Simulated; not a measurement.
# TaNi3: the cost of one run

Program: an electronic-structure code. Level of theory: DFT PBE, scalar-relativistic, plane waves, PAW. These are calculated values, not measurements.

7 further runs of the same task are left out: 7 set aside as unsound or not needed.

**1. The system as given**

Symmetry: I4/mmm, No. 139, tetragonal system. Conventional cell: a = 3.627 Å, b = 3.627 Å, c = 7.455 Å, α = 90.00°, β = 90.00°, γ = 90.00°. Ta (site symmetry 4/mmm) has 12 Ni at 2.56 to 2.60 Å as nearest neighbours. Around Ni (site symmetry -4m2) lie 8 Ni at 2.56 to 2.60 Å and 4 Ta at 2.60 Å. Ni (site symmetry 4/mmm) is surrounded by 4 Ta at 2.56 Å and 8 Ni at 2.60 Å.

Structure file:

```xyz
4
Lattice="-1.8135 1.8135 3.7275 1.8135 -1.8135 3.7275 1.8135 1.8135 -3.7275" Properties=species:S:1:pos:R:3 pbc="T T T"
Ta    0.0000    0.0000    0.0000
Ni    0.0000    1.8135    1.8638
Ni    1.8135    0.0000    1.8638
Ni    0.0000    0.0000    3.7275
```

The structure comes from the Crystallography Open Database.

**8. Plan of the scan**

The energy is mapped over volume and a fixed ferromagnetic moment.

First coordinate, volume per atom: 5 values from 10.16 to 14.62 Å³. Second coordinate, total spin moment of the cell, held fixed: 7 values from 0.0 to 3.0 μB.

Nothing else is relaxed (shape and fractional coordinates fixed). Points are written as (first, second).

(The set-up runs are not shown.)

**9. Grid point (10.16 Å³, 1.0 μB)**

input.yaml

```yaml
crystal:
  lattice:
    - [-1.7020566233, 1.7020566233, 3.5067350366]
    - [1.7020566233, -1.7020566233, 3.5067350366]
    - [1.7020566233, 1.7020566233, -3.5067350366]
  atoms:
    - { symbol: Ta, position: [0.0, 0.0, 0.0] }
    - { symbol: Ni, position: [0.75, 0.25, 0.5], spin: 0.333 }
    - { symbol: Ni, position: [0.25, 0.75, 0.5], spin: 0.333 }
    - { symbol: Ni, position: [0.5, 0.5, 0.0], spin: 0.333 }
basis:
  ecutwfc: 520.0
kpoints:
  mp_grid: { grid: [16, 16, 16] }
hamiltonian:
  xc: pbe
scf:
  occupations: { method: gaussian, width: 0.15 }
  lower_state_search: "off"
output:
  forces: true
  stress: true
  eigenvalues: true
  populations: true
magnetization:
  spin_polarized: true
  initial_magnetization: 1.0
  spin_locking: { lock_magnetization: hard }
```

Run with:

```sh
$ dft run input.yaml --threads 4 --pin off --max-ram 8192MiB --backend cpu --events-out ev --progress --plain --runs-dir out
```

**Question.** How long does this run take on 4 threads of Arm Neoverse V1, shared host, and how much memory does it need?

About 44 s, with a peak of 1.2 GiB.
